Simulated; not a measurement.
# Cu on a SiC(100) slab cut from the P6_3mc phase: a line through a two-coordinate scan

Aim: follow the energy of Cu on a SiC(100) slab cut from the P6_3mc phase (16 atoms of substrate and one adsorbate in a 2 × 1 cell) along one coordinate, position of Cu17 along the second surface vector, from above C15, with the other held at position of Cu17 along the first surface vector, from above C15 = 0.167.

Method: DFT PBE+D3(BJ), scalar-relativistic, plane waves, PAW.

6 further runs of the same task are left out: 1 that didn't finish, 5 set aside as unsound or not needed. Runs told in other sessions of the task aren't counted.

## Step 1: The system as given

Symmetry: P1, No. 1, triclinic system. Conventional cell: a = 5.038 Å, b = 6.140 Å, c = 20.569 Å, α = 90.00°, β = 90.00°, γ = 90.00°. Si (site symmetry 1) has 3 C at 1.88 to 1.89 Å in its first shell of neighbours. Around C (site symmetry 1) lie 3 Si at 1.88 to 1.89 Å. Si (site symmetry 1) has 4 C at 1.88 to 1.97 Å in its first shell of neighbours. C (site symmetry 1) is surrounded by 4 Si at 1.88 to 1.97 Å. Only part of the 17 independent sites is listed.

Structure file:

```xyz
17
Lattice="6.1399 0.0000 0.0000 0.0000 5.0382 0.0000 0.0000 0.0000 20.5690" Properties=species:S:1:pos:R:3 pbc="T T T"
Si    0.0000    5.0150    4.0000
Si    3.0700    5.0150    4.0000
C     0.0000    3.1217    4.0000
C     3.0700    3.1217    4.0000
Si    1.5350    2.4959    4.8862
Si    4.6049    2.4959    4.8862
C     1.5350    0.6026    4.8862
C     4.6049    0.6026    4.8862
Si    1.5350    5.0073    6.7471
Si    4.6049    5.0073    6.7471
C     1.5350    3.1472    6.7499
C     4.6049    3.1472    6.7499
Si    0.0000    2.3421    7.2971
Si    3.0700    2.3421    7.2971
C     0.0000    0.6166    7.4690
C     3.0700    0.6166    7.4690
Cu    0.5117    0.6166   10.5690
```

This is the geometry of the first run shown, built on a cell relaxed beforehand with the same method.

## Step 2: The scan

Atoms count from 1 in the order of the input.

Cu is moved over the surface cell at a fixed height above a rigid substrate; the origin of the map has the adsorbate above C15; the height is held at 3.10 Å.

First coordinate, position of Cu17 along the first surface vector, from above C15: 6 values from 0.000 to 0.833, periodic. Second coordinate, position of Cu17 along the second surface vector, from above C15: 6 values from 0.000 to 0.833, periodic.

Nothing else is relaxed. Points are written as (first, second).

The two vectors of the plane (Å): (3.070, 0.000, 0.000); (0.000, 5.038, 0.000).

## Step 3: Point (1/6, 0/6) of the map's two axes

The cell repeats along c, and a dipole correction in the vacuum removes the field between the copies.

Contents of input.yaml:

```yaml
crystal:
  lattice:
    - [6.1399130002, 0.0, 0.0]
    - [0.0, 5.038179463, 0.0]
    - [0.0, 0.0, 20.5689664841]
  atoms:
    - { symbol: Si, position: [0.0, 0.99540062, 0.1944677193] }
    - { symbol: Si, position: [0.5, 0.99540062, 0.1944677193] }
    - { symbol: C, position: [0.0, 0.61959938, 0.1944677193] }
    - { symbol: C, position: [0.5, 0.61959938, 0.1944677193] }
    - { symbol: Si, position: [0.25, 0.49540062, 0.2375530199] }
    - { symbol: Si, position: [0.75, 0.49540062, 0.2375530199] }
    - { symbol: C, position: [0.25, 0.11959938, 0.2375530199] }
    - { symbol: C, position: [0.75, 0.11959938, 0.2375530199] }
    - { symbol: Si, position: [0.25, 0.993864122, 0.3280224332] }
    - { symbol: Si, position: [0.75, 0.993864122, 0.3280224332] }
    - { symbol: C, position: [0.25, 0.6246697045, 0.3281616961] }
    - { symbol: C, position: [0.75, 0.6246697045, 0.3281616961] }
    - { symbol: Si, position: [0.0, 0.4648708404, 0.3547612937] }
    - { symbol: Si, position: [0.5, 0.4648708404, 0.3547612937] }
    - { symbol: C, position: [0.0, 0.1223800478, 0.3631182194] }
    - { symbol: C, position: [0.5, 0.1223800478, 0.3631182194] }
    - { symbol: Cu, position: [0.0833333333, 0.1223800478, 0.5138307018], spin: 1.0 }
basis:
  ecutwfc: 420
kpoints:
  mp_grid: { grid: [5, 5, 1] }
hamiltonian:
  xc: pbe
  pseudopotentials: { kind: paw, paw: { folder: soft_1 } }
  dispersion: d3bj
scf:
  occupations: { method: gaussian, width: 0.05 }
output:
  forces: true
  eigenvalues: true
  populations: true
magnetization:
  spin_polarized: true
efield:
  axis: 3
  dipole_correction: true
  ramp_width: 0.04
```

Run with:

```bash
$ dft run input.yaml --threads 4 --pin off --max-ram 12288MiB --backend cpu --events-out ev --progress --plain --runs-dir out
```

Output (excerpt; [...] marks lines left out):

```text
Warning: RAYON_NUM_THREADS=4 ignored (pool sized by the plan → 4); use --threads N
[...]
Pseudopotentials: kind: paw
Pseudopotential: Si, paw, valence charge 4, recommended cutoff 420 eV (normal), <dir>
Pseudopotential: C, paw, valence charge 4, recommended cutoff 420 eV (normal), <dir>
Pseudopotential: Cu, paw, valence charge 19, recommended cutoff 420 eV (normal), <dir>
Functional definition: PBE
[...]
Crystal: 17 atoms, lattice volume = 636.280 Å³
Basis set: ecut = 420 eV, 12469 PW (Γ), exchange–correlation on 90×72×288 points (8 copies of the dense FFT grid, shifted against one another)
Bands: 59, of which v1, the nominal top of the filled ones, is band 42 counted from 1 (41 counted from 0)
Symmetry: 1 space group operations
k-points: 13 of 25 (time reversal used)
[...]
Starting moments: Σ|m| = 1 μB on 1 of 17 sites
[...]
SCF iter   1: F=—  HF=-13739.060431 eV  |F-HF|=—  |Δ(HF+E_count)|=         —  Δρ=1.82e-1 (↑5.40e-2 ↓1.82e-1)  dr2=6.20e2  dr2_m=3.04e1  M=4.580 μB ∫|m|=4.967 μB  β_m=1.00  ethr=3.10e-3  p=-0.000 e·Å  D=-7.11e-7 V/Å  ΔV_dip=0.00 eV  dr2_dipole=1.52e2  V_vac-E_F(+/−)=5.36/5.36 eV  [...]
spin=Collinear: LDOS preconditioning applied to the charge; magnetization (m = ρ↑ − ρ↓) channel mixes plain (no charge-response kernel on spin).
[...]
spin-set hold released at iteration 8 (site moments contracting): the magnetisation degrees of freedom join the quasi-Newton model from the next iteration; the mixer history was flushed
[...]
Free energy (F): -13712.566570 eV
[...]
E sigma→0 (E₀):  -13712.565332 eV
Entropy (-TS):   -0.002476 eV (-0.146 meV/atom)
Fermi energy:    -0.183505 eV
Dipole field:    D = 0.012225 V/Å  (p = 0.042988 e·Å, saw-weighted, corrected)
Work function:   Φ+ = 4.4162 eV   Φ− = 4.6676 eV
Levels:          The Fermi level and band energies are counted from a zero that moves with the ramp; work functions are not
[...]
--- Forces (eV/Å), atoms counted from 1 ---
  atom   1  Si    -0.00772604    -2.21019240     2.13576358
  atom   2  Si     0.01316807    -2.08755952     1.89940993
  atom   3  C     -0.00089126     1.25294118     1.32768190
  atom   4  C      0.00052752     1.14125417     1.39560550
  atom   5  Si     0.05406287     0.71846294    -2.59151933
  atom   6  Si    -0.05396444     0.71678373    -2.59351227
  atom   7  C     -0.07013164     0.24251518    -0.78226982
  atom   8  C      0.07618582     0.24134790    -0.74917728
[...]
--- Band table (eV; the first three rows and the last of 26) ---
[...]
--- Löwdin populations: 17 sites ---
  site symbol       q [e]    m [muB]
     0     Si      3.0932     0.0253
     1     Si      3.1155     0.1370
     2      C      4.8283     0.0008
     3      C      4.8283    -0.0174
     4     Si      3.0156     0.0042
     5     Si      3.0151     0.0036
     6      C      4.9023     0.0020
     7      C      4.9024     0.0025
     8     Si      2.9326     0.0025
     9     Si      2.9298     0.0056
    10      C      4.9439     0.0005
    11      C      4.9443     0.0000
    12     Si      2.9711     0.0062
    13     Si      2.9662     0.0005
    14      C      4.9235     0.0570
    15      C      4.9177     0.0145
    16     Cu     18.9411     0.7398
  spilling = 0.009990 (of n_electrons = 83.000000)
```

Run time: 84 s. Hardware: 4 threads of Arm Neoverse V1, shared host; peak memory 1.6 GiB.

This gives work function 4.42 eV (top face), 4.67 eV (bottom face); gap on the mesh 0.09 eV, too small against the smearing to count; dipole along +c 0.043 e·Å per cell.

## Step 4: The run at (1/6, 1/6) of the map's two axes

input.yaml, as its differences from that of step 3:

```diff
@@ -22,3 +22,3 @@
     - { symbol: C, position: [0.5, 0.1223800478, 0.3631182194] }
-    - { symbol: Cu, position: [0.0833333333, 0.1223800478, 0.5138307018], spin: 1.0 }
+    - { symbol: Cu, position: [0.0833333333, 0.2890467144, 0.5138307018], spin: 1.0 }
 basis:
```

Run with:

```bash
$ dft run input.yaml --threads 4 --pin off --max-ram 12288MiB --backend cpu --events-out ev --progress --plain --runs-dir out
```

Output (excerpt; [...] marks lines left out):

```text
Warning: RAYON_NUM_THREADS=4 ignored (pool sized by the plan → 4); use --threads N
[...]
[... 5 set-up lines as earlier in the session ...]
[...]
Crystal: 17 atoms, lattice volume = 636.280 Å³
Basis set: ecut = 420 eV, 12469 PW (Γ), exchange–correlation on 90×72×288 points (8 copies of the dense FFT grid, shifted against one another)
Bands: 59, of which v1, the nominal top of the filled ones, is band 42 counted from 1 (41 counted from 0)
[... 1 set-up line as earlier in the session ...]
k-points: 13 of 25 (time reversal used)
[...]
Starting moments: Σ|m| = 1 μB on 1 of 17 sites
[...]
  atom   4  C      0.00344151     1.16548640     1.33399069
  atom   5  Si     0.05510876     0.76507527    -2.53268814
  atom   6  Si    -0.05245181     0.75649596    -2.54498242
  atom   7  C     -0.05850971     0.24584954    -0.85501360
  atom   8  C      0.06205005     0.24671187    -0.83749403
[...]
--- Band table (eV; the first three rows and the last of 26) ---
[...]
--- Löwdin populations: 17 sites ---
  site symbol       q [e]    m [muB]
     0     Si      3.0944     0.0082
     1     Si      3.1074     0.0577
     2      C      4.8281     0.0095
     3      C      4.8293     0.0188
     4     Si      3.0147     0.0012
     5     Si      3.0142     0.0010
     6      C      4.9010     0.0060
     7      C      4.9011     0.0049
     8     Si      2.9312     0.0014
     9     Si      2.9306     0.0040
    10      C      4.9444     0.0050
    11      C      4.9450     0.0035
    12     Si      2.9924    -0.0070
    13     Si      2.9653    -0.0016
    14      C      4.9107     0.1027
    15      C      4.9142     0.0128
    16     Cu     18.9455     0.7527
  spilling = 0.010005 (of n_electrons = 83.000000)
```

It took 82 s on 4 threads of Arm Neoverse V1, shared host; peak memory 1.6 GiB.

Read from this run: gap on the mesh 0.13 eV (a mesh can miss band crossings, so it may be none); dipole along +c 0.045 e·Å per cell.

## Step 5: The run at (1/6, 2/6) of the map's two axes

input.yaml, as its differences from that of step 4:

```diff
@@ -22,3 +22,3 @@
     - { symbol: C, position: [0.5, 0.1223800478, 0.3631182194] }
-    - { symbol: Cu, position: [0.0833333333, 0.2890467144, 0.5138307018], spin: 1.0 }
+    - { symbol: Cu, position: [0.0833333333, 0.4557133811, 0.5138307018], spin: 1.0 }
 basis:
```

Run with:

```bash
$ dft run input.yaml --threads 4 --pin off --max-ram 12288MiB --backend cpu --events-out ev --progress --plain --runs-dir out
```

Output (excerpt; [...] marks lines left out):

```text
Warning: RAYON_NUM_THREADS=4 ignored (pool sized by the plan → 4); use --threads N
[...]
[... 5 set-up lines as earlier in the session ...]
[...]
Crystal: 17 atoms, lattice volume = 636.280 Å³
Basis set: ecut = 420 eV, 12469 PW (Γ), exchange–correlation on 90×72×288 points (8 copies of the dense FFT grid, shifted against one another)
Bands: 59, of which v1, the nominal top of the filled ones, is band 42 counted from 1 (41 counted from 0)
[... 1 set-up line as earlier in the session ...]
k-points: 13 of 25 (time reversal used)
[...]
Starting moments: Σ|m| = 1 μB on 1 of 17 sites
[...]
  atom   4  C      0.00544772     1.23345469     1.29119077
  atom   5  Si     0.04405731     0.79227847    -2.46183612
  atom   6  Si    -0.03826200     0.77807507    -2.48072582
  atom   7  C     -0.04545956     0.25098338    -0.91880202
  atom   8  C      0.04666197     0.25067339    -0.90848527
[...]
--- Band table (eV; the first three rows and the last of 26) ---
[...]
--- Löwdin populations: 17 sites ---
  site symbol       q [e]    m [muB]
     0     Si      3.0965    -0.0020
     1     Si      3.1026    -0.0031
     2      C      4.8273     0.0187
     3      C      4.8269     0.0450
     4     Si      3.0149    -0.0000
     5     Si      3.0137    -0.0006
     6      C      4.8998     0.0107
     7      C      4.9004     0.0088
     8     Si      2.9305    -0.0013
     9     Si      2.9304    -0.0004
    10      C      4.9431     0.0115
    11      C      4.9442     0.0072
    12     Si      3.0207    -0.0066
    13     Si      2.9675    -0.0032
    14      C      4.8955     0.1342
    15      C      4.9119     0.0149
    16     Cu     18.9492     0.7546
  spilling = 0.009937 (of n_electrons = 83.000000)
```

Run time: 85 s. Hardware: 4 threads of Arm Neoverse V1, shared host; peak memory 1.6 GiB.

Read from this run: gap on the mesh 0.23 eV (a mesh can miss band crossings, so it may be none); dipole along +c 0.076 e·Å per cell.

## Step 6: Point (1/6, 3/6) of the map's two axes

input.yaml, as its differences from that of step 5:

```diff
@@ -22,3 +22,3 @@
     - { symbol: C, position: [0.5, 0.1223800478, 0.3631182194] }
-    - { symbol: Cu, position: [0.0833333333, 0.4557133811, 0.5138307018], spin: 1.0 }
+    - { symbol: Cu, position: [0.0833333333, 0.6223800478, 0.5138307018], spin: 1.0 }
 basis:
```

Run with:

```bash
$ dft run input.yaml --threads 4 --pin off --max-ram 12288MiB --backend cpu --events-out ev --progress --plain --runs-dir out
```

Output (excerpt; [...] marks lines left out):

```text
Warning: RAYON_NUM_THREADS=4 ignored (pool sized by the plan → 4); use --threads N
[...]
[... 5 set-up lines as earlier in the session ...]
[...]
Crystal: 17 atoms, lattice volume = 636.280 Å³
Basis set: ecut = 420 eV, 12469 PW (Γ), exchange–correlation on 90×72×288 points (8 copies of the dense FFT grid, shifted against one another)
Bands: 59, of which v1, the nominal top of the filled ones, is band 42 counted from 1 (41 counted from 0)
[... 1 set-up line as earlier in the session ...]
k-points: 13 of 25 (time reversal used)
[...]
Starting moments: Σ|m| = 1 μB on 1 of 17 sites
[...]
  atom   4  C      0.00407065     1.25213872     1.27861052
  atom   5  Si     0.04011306     0.78464560    -2.45369947
  atom   6  Si    -0.03311290     0.77498281    -2.46496089
  atom   7  C     -0.03224356     0.24498616    -0.94302953
  atom   8  C      0.03206671     0.24418504    -0.93617452
[...]
--- Band table (eV; the first three rows and the last of 26) ---
[...]
--- Löwdin populations: 17 sites ---
  site symbol       q [e]    m [muB]
     0     Si      3.0964    -0.0011
     1     Si      3.1011    -0.0037
     2      C      4.8273     0.0184
     3      C      4.8264     0.0389
     4     Si      3.0153     0.0007
     5     Si      3.0138    -0.0004
     6      C      4.9001     0.0093
     7      C      4.9007     0.0079
     8     Si      2.9322    -0.0019
     9     Si      2.9306    -0.0016
    10      C      4.9421     0.0139
    11      C      4.9434     0.0084
    12     Si      3.0217     0.0046
    13     Si      2.9676    -0.0031
    14      C      4.8985     0.1053
    15      C      4.9124     0.0141
    16     Cu     18.9498     0.7804
  spilling = 0.009889 (of n_electrons = 83.000000)
```

Wall time 78 s (4 threads of Arm Neoverse V1, shared host); peak memory 1.6 GiB.

Read from this run: gap on the mesh 0.17 eV (a mesh can miss band crossings, so it may be none); dipole along +c 0.089 e·Å per cell.

## Step 7: Grid point (1/6, 4/6) of the map's two axes

input.yaml, as its differences from that of step 6:

```diff
@@ -22,3 +22,3 @@
     - { symbol: C, position: [0.5, 0.1223800478, 0.3631182194] }
-    - { symbol: Cu, position: [0.0833333333, 0.6223800478, 0.5138307018], spin: 1.0 }
+    - { symbol: Cu, position: [0.0833333333, 0.7890467144, 0.5138307018], spin: 1.0 }
 basis:
```

Run with:

```bash
$ dft run input.yaml --threads 4 --pin off --max-ram 12288MiB --backend cpu --events-out ev --progress --plain --runs-dir out
```

Output (excerpt; [...] marks lines left out):

```text
Warning: RAYON_NUM_THREADS=4 ignored (pool sized by the plan → 4); use --threads N
[...]
[... 5 set-up lines as earlier in the session ...]
[...]
Crystal: 17 atoms, lattice volume = 636.280 Å³
Basis set: ecut = 420 eV, 12469 PW (Γ), exchange–correlation on 90×72×288 points (8 copies of the dense FFT grid, shifted against one another)
Bands: 59, of which v1, the nominal top of the filled ones, is band 42 counted from 1 (41 counted from 0)
[... 1 set-up line as earlier in the session ...]
k-points: 13 of 25 (time reversal used)
[...]
Starting moments: Σ|m| = 1 μB on 1 of 17 sites
[...]
  atom   4  C      0.00219856     1.24347623     1.28195342
  atom   5  Si     0.03000188     0.76815679    -2.48927952
  atom   6  Si    -0.02498795     0.76390414    -2.49534718
  atom   7  C     -0.02282843     0.23424812    -0.92599833
  atom   8  C      0.02452638     0.23589881    -0.91669699
[...]
--- Band table (eV; the first three rows and the last of 26) ---
[...]
--- Löwdin populations: 17 sites ---
  site symbol       q [e]    m [muB]
     0     Si      3.0955     0.0074
     1     Si      3.1001     0.0323
     2      C      4.8286     0.0071
     3      C      4.8278     0.0070
     4     Si      3.0153     0.0028
     5     Si      3.0141     0.0011
     6      C      4.9017     0.0036
     7      C      4.9020     0.0036
     8     Si      2.9344    -0.0003
     9     Si      2.9300     0.0003
    10      C      4.9423     0.0094
    11      C      4.9434     0.0051
    12     Si      2.9988     0.0316
    13     Si      2.9639    -0.0010
    14      C      4.9137     0.0584
    15      C      4.9146     0.0103
    16     Cu     18.9511     0.8120
  spilling = 0.009911 (of n_electrons = 83.000000)
```

Run time: 76 s. Hardware: 4 threads of Arm Neoverse V1, shared host; peak memory 1.6 GiB.

This gives gap on the mesh 0.28 eV (a mesh can miss band crossings, so it may be none); dipole along +c 0.068 e·Å per cell.

## Step 8: The line in numbers

```
position of Cu17 along the second surface vector, from above C15  step  energy (meV)  slope (meV per unit fraction)  band gap on the k-mesh (eV)  dipole moment (e·Å)
                                                           0.000     3            70                           −210                        0.088                0.043
                                                           0.167     4            23                           −317                        0.130                0.045
                                                           0.333     5             0                            106                        0.226                0.076
                                                           0.500     6            51                            403                        0.172                0.089
                                                           0.667     7            99                            125                        0.280                0.068
```

Energies count from the lowest point of the line. Slopes come from the forces (and the stress, where the cell changes), not from differences of energies.

**Reading.** The lowest point computed on the line is at 0.333. Energies and slopes round the minimum, fitted together, put the minimum at 0.3009, with a curvature of about 3300 meV per (unit fraction)². The highest point computed, at 0.667, lies 99 meV above the lowest. This is one cut through a surface in two coordinates; the map's lowest point lies off it. The host is rigid and the atom is kept to this plane, so wells and barriers of the map are not those of diffusion.
